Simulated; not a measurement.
# Ge: symmetry broken, then relaxed and further scans

This session takes Ge and sets out to break the symmetry and see whether a relaxation comes back and disturb the structure and relax it again.

Method: DFT PBEsol, scalar-relativistic, plane waves, PAW.

2 further runs of the same task are left out: 2 set aside as unsound or not needed.

### Step 1. The starting structure

The structure is tetragonal, space group I4_1/amd (No. 141). Conventional cell: a = 5.126 Å, b = 5.126 Å, c = 2.793 Å, α = 90.00°, β = 90.00°, γ = 90.00°. Ge (site symmetry -4m2) has 6 Ge at 2.66 to 2.79 Å as nearest neighbours.

As a file:

```
CELL_PARAMETERS angstrom
2.56301 -2.56301 -1.39666
-2.56301 -2.56301 1.39666
-2.56301 2.56301 -4.18999
ATOMIC_POSITIONS crystal
Ge 0.62500 0.50000 0.12500
Ge 0.12500 0.50000 0.62500
Ge 0.25000 0.00000 0.25000
Ge 0.75000 0.00000 0.75000
```

It goes back to an entry of the Materials Project, which need not be the stable form.

It is built from the cell relaxed beforehand with the same method (18.35 Å³/atom).

### Step 2. Zero of the scan

Contents of input.yaml:

```yaml
crystal:
  lattice:
    - [2.563012754, -2.563012754, -1.3966622733]
    - [-2.563012754, -2.563012754, 1.3966622733]
    - [-2.563012754, 2.563012754, -4.1899868199]
  atoms:
    - { symbol: Ge, position: [0.625, 0.5, 0.125] }
    - { symbol: Ge, position: [0.125, 0.5, 0.625] }
    - { symbol: Ge, position: [0.25, 1.0, 0.25] }
    - { symbol: Ge, position: [0.75, 1.0, 0.75] }
basis:
  ecutwfc: 420
kpoints:
  mp_grid: { grid: [10, 10, 10] }
hamiltonian:
  xc: pbesol
scf:
  occupations: { method: gaussian, width: 0.15 }
output:
  forces: true
  stress: true
  eigenvalues: true
```

On the command line:

```bash
> dft run input.yaml --threads 1 --pin off --max-ram 2560MiB --backend cpu --events-out ev --progress --plain --runs-dir out
```

What it wrote, cut to the lines that bear on the results:

```text
Warning: RAYON_NUM_THREADS=1 ignored (pool sized by the plan → 1); use --threads N
[...]
Pseudopotentials: kind: paw
Pseudopotential: Ge, paw, valence charge 14, recommended cutoff 420 eV (normal), Ge.paw
Functional definition: PBEsol
[...]
Crystal: 4 atoms, lattice volume = 73.398 Å³
Basis set: ecut = 420 eV, 1445 PW (Γ), exchange–correlation on 54×54×80 points (8 copies of the dense FFT grid, shifted against one another)
Bands: 34, of which v1, the nominal top of the filled ones, is band 28 counted from 1 (27 counted from 0)
Symmetry: 8 space group operations
Space group: I41/amd (ITA 141), of the structure as read, at distance tolerance 4.2e-5 Å
k-points: 282 of 1000
[...]
SCF iter   1: F=—  HF=-17013.336736 eV  |F-HF|=—  |Δ(HF+E_count)|=         —  Δρ=2.27e-3  dr2=2.43e-3  ethr=1.77e-3  ⟨swp⟩=5.4  Hψ=34942  notcnv=0
[...]
SCF iter   6: F=-17013.333872 eV  HF=-17013.333872 eV  |F-HF|=1.19e-9  |Δ(HF+E_count)|=   2.68e-8  Δρ=3.19e-6  dr2=5.32e-9  ethr=1.71e-10  ⟨swp⟩=5.6  Hψ=35699  notcnv=0
[...]
SCF converged after 6 iterations
Free energy (F): -17013.333872 eV
[...]
E sigma→0 (E₀):  -17013.325369 eV
Entropy (-TS):   -0.017006 eV (-4.252 meV/atom)
Fermi energy:    11.207258 eV
[...]
--- Forces (eV/Å), atoms counted from 1 ---
  atom   1  Ge    -0.00633480     0.00000000     0.00416380
  atom   2  Ge    -0.00633480     0.00000000     0.00416380
  atom   3  Ge     0.00633480     0.00000000    -0.00416380
  atom   4  Ge     0.00633480     0.00000000    -0.00416380
[...]
--- Stress (GPa, compression-positive) ---
        0.133159       0.000000       0.224128
        0.000000      -0.642181       0.000000
        0.224128       0.000000       0.588293
  P = ⅓ Tr σ = 0.0264 GPa (0.264 kbar)
--- Band table (eV; the first three rows and the last of 282) ---
[...]
```

Wall time 20 s (1 thread of AMD EPYC 7R43 (Zen 3), shared host); peak memory 0.75 GiB.

The cell is repeated 2 times, 4 atoms in all. Reference values: F = -17013.3339 eV; pressure 0.03 GPa; largest force 0.008 eV/Å; gap on the mesh none (metal).

### Step 3. Breaking the symmetry

A zone-boundary wave of random shape, sigma 0.15 Å. Displacements in the unstrained cell, with the mean shift removed:

| atom | ux (Å) | uy (Å) | uz (Å) |
| --- | --- | --- | --- |
| Ge1 | -0.186 | -0.238 | -0.003 |
| Ge2 | 0.186 | 0.238 | 0.003 |
| Ge3 | -0.193 | 0.012 | -0.061 |
| Ge4 | 0.193 | -0.012 | 0.061 |

### Step 4. Single point of the disturbed structure

Contents of input.yaml:

```yaml
crystal:
  lattice:
    - [2.563012754, -2.563012754, -1.3966622733]
    - [-2.563012754, -2.563012754, 1.3966622733]
    - [-2.563012754, 2.563012754, -4.1899868199]
  atoms:
    - { symbol: Ge, position: [0.6537206402, 0.5828085995, 0.1436275167] }
    - { symbol: Ge, position: [0.0962793598, 0.4171914005, 0.6063724833] }
    - { symbol: Ge, position: [0.2396078362, 1.0353634129, 0.2797085034] }
    - { symbol: Ge, position: [0.7603921638, 0.9646365871, 0.7202914966] }
basis:
  ecutwfc: 420
kpoints:
  mp_grid: { grid: [10, 10, 10] }
hamiltonian:
  xc: pbesol
scf:
  occupations: { method: gaussian, width: 0.15 }
output:
  forces: true
  stress: true
  eigenvalues: true
```

On the command line:

```bash
> dft run input.yaml --threads 1 --pin off --max-ram 2560MiB --backend cpu --events-out ev --progress --plain --runs-dir out
```

What it wrote, cut to the lines that bear on the results:

```text
Warning: RAYON_NUM_THREADS=1 ignored (pool sized by the plan → 1); use --threads N
[...]
[... 3 set-up lines as earlier in the session ...]
[...]
Crystal: 4 atoms, lattice volume = 73.398 Å³
Basis set: ecut = 420 eV, 1445 PW (Γ), exchange–correlation on 54×54×80 points (8 copies of the dense FFT grid, shifted against one another)
Bands: 34, of which v1, the nominal top of the filled ones, is band 28 counted from 1 (27 counted from 0)
Symmetry: 1 space group operations
Space group: P1 (ITA 1), of the structure as read, at distance tolerance 4.2e-5 Å
k-points: 504 of 1000 (time reversal used)
[...]
SCF iter   1: F=—  HF=-17012.547868 eV  |F-HF|=—  |Δ(HF+E_count)|=         —  Δρ=2.39e-3  dr2=3.89e-3  ethr=1.77e-3  ⟨swp⟩=5.5  Hψ=65072  notcnv=0
[...]
SCF iter   7: F=-17012.544451 eV  HF=-17012.544451 eV  |F-HF|=5.74e-9  |Δ(HF+E_count)|=   2.30e-8  Δρ=4.57e-6  dr2=1.93e-8  ethr=1.79e-10  ⟨swp⟩=6.8  Hψ=63428  notcnv=0
[...]
SCF converged after 7 iterations
Free energy (F): -17012.544451 eV
[...]
E sigma→0 (E₀):  -17012.534053 eV
Entropy (-TS):   -0.020796 eV (-5.199 meV/atom)
Fermi energy:    11.187162 eV
[...]
--- Forces (eV/Å), atoms counted from 1 ---
  atom   1  Ge     0.46560052     1.28531527     0.59875473
  atom   2  Ge    -2.25499134    -1.23735027    -0.72692956
  atom   3  Ge     2.16006842    -1.21484312     0.83486344
  atom   4  Ge    -0.37067634     1.16687757    -0.70668821
[...]
--- Stress (GPa, compression-positive) ---
        7.268153      -0.720548       3.567619
       -0.720548       9.585990       0.070280
        3.567618       0.070280       1.480543
  P = ⅓ Tr σ = 6.1116 GPa (61.116 kbar)
--- Band table (eV; the first three rows and the last of 504) ---
[...]
```

Wall time 70 s (1 thread of AMD EPYC 7R43 (Zen 3), shared host); peak memory 1.1 GiB.

### Step 5. Zero of the scan

Contents of input.yaml:

```yaml
crystal:
  lattice:
    - [0.0, 0.0, 2.7933245466]
    - [2.563012754, -2.563012754, -1.3966622733]
    - [5.126025508, 5.126025508, 0.0]
  atoms:
    - { symbol: Ge, position: [0.5, 0.5, 0.25] }
    - { symbol: Ge, position: [0.0, 0.5, 0.75] }
    - { symbol: Ge, position: [0.5, 0.0, 0.0] }
    - { symbol: Ge, position: [0.0, 0.0, 0.5] }
basis:
  ecutwfc: 420
kpoints:
  mp_grid: { grid: [14, 14, 6] }
hamiltonian:
  xc: pbesol
scf:
  occupations: { method: gaussian, width: 0.15 }
output:
  forces: true
  stress: true
  eigenvalues: true
```

On the command line:

```bash
> dft run input.yaml --threads 1 --pin off --max-ram 2560MiB --backend cpu --events-out ev --progress --plain --runs-dir out
```

What it wrote, cut to the lines that bear on the results:

```text
Warning: RAYON_NUM_THREADS=1 ignored (pool sized by the plan → 1); use --threads N
[...]
[... 3 set-up lines as earlier in the session ...]
[...]
Crystal: 4 atoms, lattice volume = 73.398 Å³
Basis set: ecut = 420 eV, 1445 PW (Γ), exchange–correlation on 40×54×100 points (8 copies of the dense FFT grid, shifted against one another)
Bands: 34, of which v1, the nominal top of the filled ones, is band 28 counted from 1 (27 counted from 0)
Symmetry: 16 space group operations
[... 1 set-up line as earlier in the session ...]
k-points: 228 of 1176
[...]
SCF iter   1: F=—  HF=-17013.326904 eV  |F-HF|=—  |Δ(HF+E_count)|=         —  Δρ=2.28e-3  dr2=2.54e-3  ethr=1.77e-3  ⟨swp⟩=5.5  Hψ=27715  notcnv=0  defer=1
[...]
SCF iter   6: F=-17013.324010 eV  HF=-17013.324010 eV  |F-HF|=1.20e-9  |Δ(HF+E_count)|=  1.16e-10  Δρ=2.71e-6  dr2=4.69e-9  ethr=1.48e-10  ⟨swp⟩=4.1  Hψ=27197  notcnv=0
[...]
SCF converged after 6 iterations
Free energy (F): -17013.324010 eV
[...]
E sigma→0 (E₀):  -17013.313073 eV
Entropy (-TS):   -0.021872 eV (-5.468 meV/atom)
Fermi energy:    11.160372 eV
[...]
--- Forces (eV/Å), atoms counted from 1 ---
  atom   1  Ge     0.00000000     0.00000000     0.00000000
  atom   2  Ge    -0.00000000     0.00000000     0.00000000
  atom   3  Ge    -0.00000000     0.00000000     0.00000000
  atom   4  Ge    -0.00000000     0.00000000     0.00000000
[...]
--- Stress (GPa, compression-positive) ---
       -0.477199       0.016678      -0.000000
        0.016678      -0.477199       0.000000
        0.000000       0.000000       0.830394
  P = ⅓ Tr σ = -0.0413 GPa (-0.413 kbar)
--- Band table (eV; the first three rows and the last of 228) ---
[...]
```

It took 18 s on 1 thread of AMD EPYC 7R43 (Zen 3), shared host; peak memory 0.67 GiB.

The cell is repeated 2 times, 4 atoms in all. Reference values: F = -17013.3240 eV; pressure -0.04 GPa; largest force 0.000 eV/Å; gap on the mesh none (metal).

### Step 6. The disturbance

All atoms moved at random, sigma 0.05 Å a component. Displacements in the unstrained cell, with the mean shift removed:

| atom | ux (Å) | uy (Å) | uz (Å) |
| --- | --- | --- | --- |
| Ge1 | 0.072 | -0.007 | 0.033 |
| Ge2 | -0.025 | -0.013 | 0.039 |
| Ge3 | -0.083 | 0.011 | 0.005 |
| Ge4 | 0.036 | 0.009 | -0.077 |

### Step 7. Single point of the disturbed structure

Contents of input.yaml:

```yaml
crystal:
  lattice:
    - [0.0, 0.0, 2.7933245466]
    - [2.563012754, -2.563012754, -1.3966622733]
    - [5.126025508, 5.126025508, 0.0]
  atoms:
    - { symbol: Ge, position: [0.5195489652, 0.515363472, 0.2562962622] }
    - { symbol: Ge, position: [0.0127356144, 0.4976968234, 0.7463569264] }
    - { symbol: Ge, position: [0.4926506137, -0.0183232227, -0.0069619679] }
    - { symbol: Ge, position: [-0.0249351933, 0.0052629273, 0.5043087794] }
basis:
  ecutwfc: 420
kpoints:
  mp_grid: { grid: [14, 14, 6] }
hamiltonian:
  xc: pbesol
scf:
  occupations: { method: gaussian, width: 0.15 }
output:
  forces: true
  stress: true
  eigenvalues: true
  write_density: true
  write_potential: true
  elf: true
  volumetric_format: npy
```

On the command line:

```bash
> dft run input.yaml --threads 1 --pin off --max-ram 2560MiB --backend cpu --events-out ev --progress --plain --runs-dir out
```

What it wrote, cut to the lines that bear on the results:

```text
Warning: RAYON_NUM_THREADS=1 ignored (pool sized by the plan → 1); use --threads N
[...]
[... 3 set-up lines as earlier in the session ...]
[...]
Crystal: 4 atoms, lattice volume = 73.398 Å³
Basis set: ecut = 420 eV, 1445 PW (Γ), exchange–correlation on 40×54×100 points (8 copies of the dense FFT grid, shifted against one another)
Bands: 34, of which v1, the nominal top of the filled ones, is band 28 counted from 1 (27 counted from 0)
[... 2 set-up lines as earlier in the session ...]
k-points: 592 of 1176 (time reversal used)
[...]
SCF iter   1: F=—  HF=-17013.279291 eV  |F-HF|=—  |Δ(HF+E_count)|=         —  Δρ=2.27e-3  dr2=2.50e-3  ethr=1.77e-3  ⟨swp⟩=5.5  Hψ=72965  notcnv=0  defer=1
[...]
SCF iter   6: F=-17013.276432 eV  HF=-17013.276432 eV  |F-HF|=1.12e-9  |Δ(HF+E_count)|=   4.73e-7  Δρ=8.54e-6  dr2=4.46e-8  ethr=1.79e-10  ⟨swp⟩=9.5  Hψ=138674  notcnv=0
[...]
SCF converged after 6 iterations
Free energy (F): -17013.276432 eV
[...]
E sigma→0 (E₀):  -17013.265681 eV
Entropy (-TS):   -0.021504 eV (-5.376 meV/atom)
Fermi energy:    11.168526 eV
[...]
--- Forces (eV/Å), atoms counted from 1 ---
  atom   1  Ge    -0.41003195     0.06108321    -0.01781779
  atom   2  Ge     0.12360452     0.07716433    -0.11530608
  atom   3  Ge     0.43776015    -0.04778022    -0.00451096
  atom   4  Ge    -0.15133309    -0.09046723     0.13763466
[...]
--- Stress (GPa, compression-positive) ---
        1.416403       0.079764       0.099861
        0.079765      -1.339212       0.102801
        0.099861       0.102801       0.983850
  P = ⅓ Tr σ = 0.3537 GPa (3.537 kbar)
--- Band table (eV; the first three rows and the last of 592) ---
[...]
```

Run time: 1.8 min. Hardware: 1 thread of AMD EPYC 7R43 (Zen 3), shared host; peak memory 1.2 GiB.

Density in a lattice plane of the grid's cell (edges 2.79 and 7.25 Å, at 0.005 of the third edge), which holds Ge.

Values in e/Å³, 12 rows by 6 columns:
```
 0.18  0.31  1.05  3.06  1.12  0.32
 0.12  0.13  0.20  0.23  0.21  0.14
 0.07  0.09  0.09  0.11  0.10  0.10
 0.26  0.19  0.12  0.09  0.14  0.22
 3.29  0.87  0.28  0.20  0.36  1.43
45.58  3.90  0.42  0.28  0.65 11.03
 2.11  0.70  0.25  0.18  0.33  1.06
 0.23  0.17  0.11  0.10  0.13  0.20
 0.07  0.08  0.08  0.07  0.09  0.09
 0.11  0.11  0.17  0.22  0.17  0.12
 0.16  0.27  0.71  1.52  0.75  0.28
 0.32  0.51  6.26 49.34  7.15  0.54
```
Columns run along the first of these edges and rows up along the second, over one cell in 6 and 12 even steps from the bottom left corner. Atoms in the plane (fractional): Ge at (0.49, 0.99), Ge at (0.98, 0.50).

ELF in the same plane.

Ten even steps from '0' (0.03) to '9' (0.50):
```
9885101578
6787656787
3467888764
1124555432
1111122222
5432112345
8875334688
6778767776
0268888740
0058998720
0268888741
6777657877
8875324688
5432111244
1111111111
1123454321
2357888763
5788777887
8886212688
9974000379
```
Columns run along the first of these edges and rows up along the second, over one cell in 10 and 20 even steps from the bottom left corner. Atoms in the plane (fractional): Ge at (0.49, 0.99), Ge at (0.98, 0.50).

Both are smooth fields of the valence electrons: close to the nuclei they are not physical.

The highest ELF values outside the cores: 0.65 on the Ge–Ge line, 1.3 Å from Ge.

### Step 8. Zero of the scan

Contents of input.yaml:

```yaml
crystal:
  lattice:
    - [-2.563012754, 2.563012754, 1.3966622733]
    - [2.563012754, -2.563012754, 1.3966622733]
    - [2.563012754, 2.563012754, -1.3966622733]
  atoms:
    - { symbol: Ge, position: [0.25, 0.75, 0.5] }
    - { symbol: Ge, position: [0.5, 0.5, 0.0] }
basis:
  ecutwfc: 420
kpoints:
  mp_grid: { grid: [14, 14, 14] }
hamiltonian:
  xc: pbesol
scf:
  occupations: { method: gaussian, width: 0.15 }
output:
  forces: true
  stress: true
  eigenvalues: true
```

On the command line:

```bash
> dft run input.yaml --threads 1 --pin off --max-ram 2560MiB --backend cpu --events-out ev --progress --plain --runs-dir out
```

What it wrote, cut to the lines that bear on the results:

```text
Warning: RAYON_NUM_THREADS=1 ignored (pool sized by the plan → 1); use --threads N
[...]
[... 3 set-up lines as earlier in the session ...]
[...]
Crystal: 2 atoms, lattice volume = 36.699 Å³
Basis set: ecut = 420 eV, 725 PW (Γ), exchange–correlation on 54×54×54 points (8 copies of the dense FFT grid, shifted against one another)
Bands: 18, of which v1, the nominal top of the filled ones, is band 14 counted from 1 (13 counted from 0)
[... 1 set-up line as earlier in the session ...]
Space group: I41/amd (ITA 141), of the structure as read, at distance tolerance 3.3e-5 Å
k-points: 244 of 2744
[...]
SCF iter   1: F=—  HF=-8506.664477 eV  |F-HF|=—  |Δ(HF+E_count)|=         —  Δρ=2.34e-3  dr2=1.34e-3  ethr=1.77e-3  ⟨swp⟩=5.1  Hψ=17957  notcnv=0
[...]
SCF iter   6: F=-8506.663273 eV  HF=-8506.663273 eV  |F-HF|=1.47e-9  |Δ(HF+E_count)|=   5.85e-9  Δρ=2.59e-6  dr2=2.49e-9  ethr=1.33e-10  ⟨swp⟩=3.0  Hψ=14003  notcnv=0
[...]
SCF converged after 6 iterations
Free energy (F): -8506.663273 eV
[...]
E sigma→0 (E₀):  -8506.658118 eV
Entropy (-TS):   -0.010309 eV (-5.155 meV/atom)
Fermi energy:    11.169154 eV
[...]
--- Forces (eV/Å), atoms counted from 1 ---
  atom   1  Ge     0.00000000     0.00000000     0.00000000
  atom   2  Ge    -0.00000000     0.00000000     0.00000000
[...]
--- Stress (GPa, compression-positive) ---
       -0.492032       0.000000       0.000000
        0.000000      -0.492032       0.000000
       -0.000000      -0.000000       0.988505
  P = ⅓ Tr σ = 0.0015 GPa (0.015 kbar)
--- Band table (eV; the first three rows and the last of 244) ---
  k-point 0: bands = ["-13.5411", "-13.4910", "-13.4641", "-13.4580", "-13.3527", "-13.3527", "-13.3459", "-13.3459", "-13.2820", "-13.2132", "-2.2026", "7.2047", "8.8430", "8.8430", "14.4191", "18.8801", "18.8801", "19.3430"]
[...]
```

Wall time 5.6 s (1 thread of AMD EPYC 7R43 (Zen 3), shared host); peak memory 0.45 GiB.

Reference values: F = -8506.6633 eV; pressure 0.00 GPa; largest force 0.000 eV/Å; gap on the mesh none (metal).

### Step 9. Breaking the symmetry

Atom 1 moved 0.45 Å. Displacements in the unstrained cell, with the mean shift removed:

| atom | ux (Å) | uy (Å) | uz (Å) |
| --- | --- | --- | --- |
| Ge1 | 0.191 | 0.118 | -0.017 |
| Ge2 | -0.191 | -0.118 | 0.017 |

### Step 10. Single point of the disturbed structure

input.yaml, as its differences from that of step 8:

```diff
@@ -6,4 +6,4 @@
   atoms:
-    - { symbol: Ge, position: [0.25, 0.75, 0.5] }
-    - { symbol: Ge, position: [0.5, 0.5, 0.0] }
+    - { symbol: Ge, position: [0.2668914855, 0.7810652235, 0.5602492794] }
+    - { symbol: Ge, position: [0.4831085145, 0.4689347765, -0.0602492794] }
 basis:
@@ -20 +20,5 @@
   eigenvalues: true
+  write_density: true
+  write_potential: true
+  elf: true
+  volumetric_format: npy
```

On the command line:

```bash
> dft run input.yaml --threads 1 --pin off --max-ram 2560MiB --backend cpu --events-out ev --progress --plain --runs-dir out
```

What it wrote, cut to the lines that bear on the results:

```text
Warning: RAYON_NUM_THREADS=1 ignored (pool sized by the plan → 1); use --threads N
[...]
[... 3 set-up lines as earlier in the session ...]
[...]
Crystal: 2 atoms, lattice volume = 36.699 Å³
Basis set: ecut = 420 eV, 725 PW (Γ), exchange–correlation on 54×54×54 points (8 copies of the dense FFT grid, shifted against one another)
Bands: 18, of which v1, the nominal top of the filled ones, is band 14 counted from 1 (13 counted from 0)
Symmetry: 2 space group operations
Space group: P-1 (ITA 2), of the structure as read, at distance tolerance 3.3e-5 Å
k-points: 1376 of 2744
[...]
SCF iter   1: F=—  HF=-8506.211180 eV  |F-HF|=—  |Δ(HF+E_count)|=         —  Δρ=2.35e-3  dr2=1.24e-3  ethr=1.77e-3  ⟨swp⟩=5.1  Hψ=106281  notcnv=0
[...]
SCF iter   6: F=-8506.209898 eV  HF=-8506.209898 eV  |F-HF|=9.73e-10  |Δ(HF+E_count)|=   6.93e-9  Δρ=4.28e-6  dr2=4.10e-9  ethr=2.89e-10  ⟨swp⟩=6.0  Hψ=139005  notcnv=0
[...]
SCF converged after 6 iterations
Free energy (F): -8506.209898 eV
[...]
E sigma→0 (E₀):  -8506.205025 eV
Entropy (-TS):   -0.009746 eV (-4.873 meV/atom)
Fermi energy:    11.199501 eV
[...]
--- Forces (eV/Å), atoms counted from 1 ---
  atom   1  Ge    -2.08836959    -0.95121918    -0.42266766
  atom   2  Ge     2.08836959     0.95121918     0.42266766
[...]
--- Stress (GPa, compression-positive) ---
       14.571639      -0.856094       3.933817
       -0.856094       2.746287      -0.894625
        3.933816      -0.894624       4.871207
  P = ⅓ Tr σ = 7.3964 GPa (73.964 kbar)
--- Band table (eV; the first three rows and the last of 1376) ---
  k-point 0: bands = ["-13.6963", "-13.6226", "-13.5849", "-13.5763", "-13.4542", "-13.4354", "-13.4043", "-13.4036", "-13.3569", "-13.2545", "-2.5430", "7.3464", "8.4188", "9.3305", "13.3670", "18.6944", "19.0517", "19.7940"]
[...]
```

It took 42 s on 1 thread of AMD EPYC 7R43 (Zen 3), shared host; peak memory 0.96 GiB.

Density in a lattice plane of the grid's cell (edges 3.88 and 3.88 Å, at 0.469 of the third edge), which holds Ge.

Ten even steps from ' ' (0.07 e/Å³) to '@' (48.09 e/Å³):
```
                  ::++%%@@**::                  
                  ::==####==..                  
                  ....::::..                    
                                                
                                                
                                                
                                                
                                                
                                                
                                                
                                                
                                                
                                                
                                                
                                                
                                                
                                                
                                                
                      ......                    
                  ..::==++--..                  
```
Columns run along the first of these edges and rows up along the second, over one cell in 24 and 20 even steps from the bottom left corner. Atoms in the plane (fractional): Ge at (0.48, 0.94).

ELF in the same plane.

Ten even steps from ' ' (0.01) to '@' (0.61):
```
..::--++******++--..          ::==******==--::..
::::==++**##**++--..        ..--++******==--::..
::--++**######**==::..    ..::==++****++==--::::
==++**##%%%%####++==--::::--++++******++====----
++**##%%@@@@%%####**++++++++++********++====++++
**####%%@@@@@@%%##****++++++++****++++++++++****
****####%%@@@@@@%%##**++++++++++++==++++********
******####%%@@@@%%##**++====------==++++********
********####%%%%##++==--::::::::--==++**********
********########**==--::......::--==++**********
********######**++--::........::--==************
****##########**==--::......::::--++**########**
############**++==------------====++############
############**++++++++++************##%%%%%%%%##
%%%%####**********######################%%%%%%%%
##******++++**####%%############%%%%############
========++**##########******############**++++==
::::--==++**######**++======++****####**++==----
..::::==++####****==::......::==********++--::..
....::==********==::        ..--++******++--::..
```
Columns run along the first of these edges and rows up along the second, over one cell in 24 and 20 even steps from the bottom left corner. Atoms in the plane (fractional): Ge at (0.48, 0.94).

Both are smooth fields of the valence electrons: close to the nuclei they are not physical.

Maxima of ELF outside the ion cores: 0.67 on the Ge–Ge line, 1.2 Å from Ge.

(Part 1 of 2 ends here.)
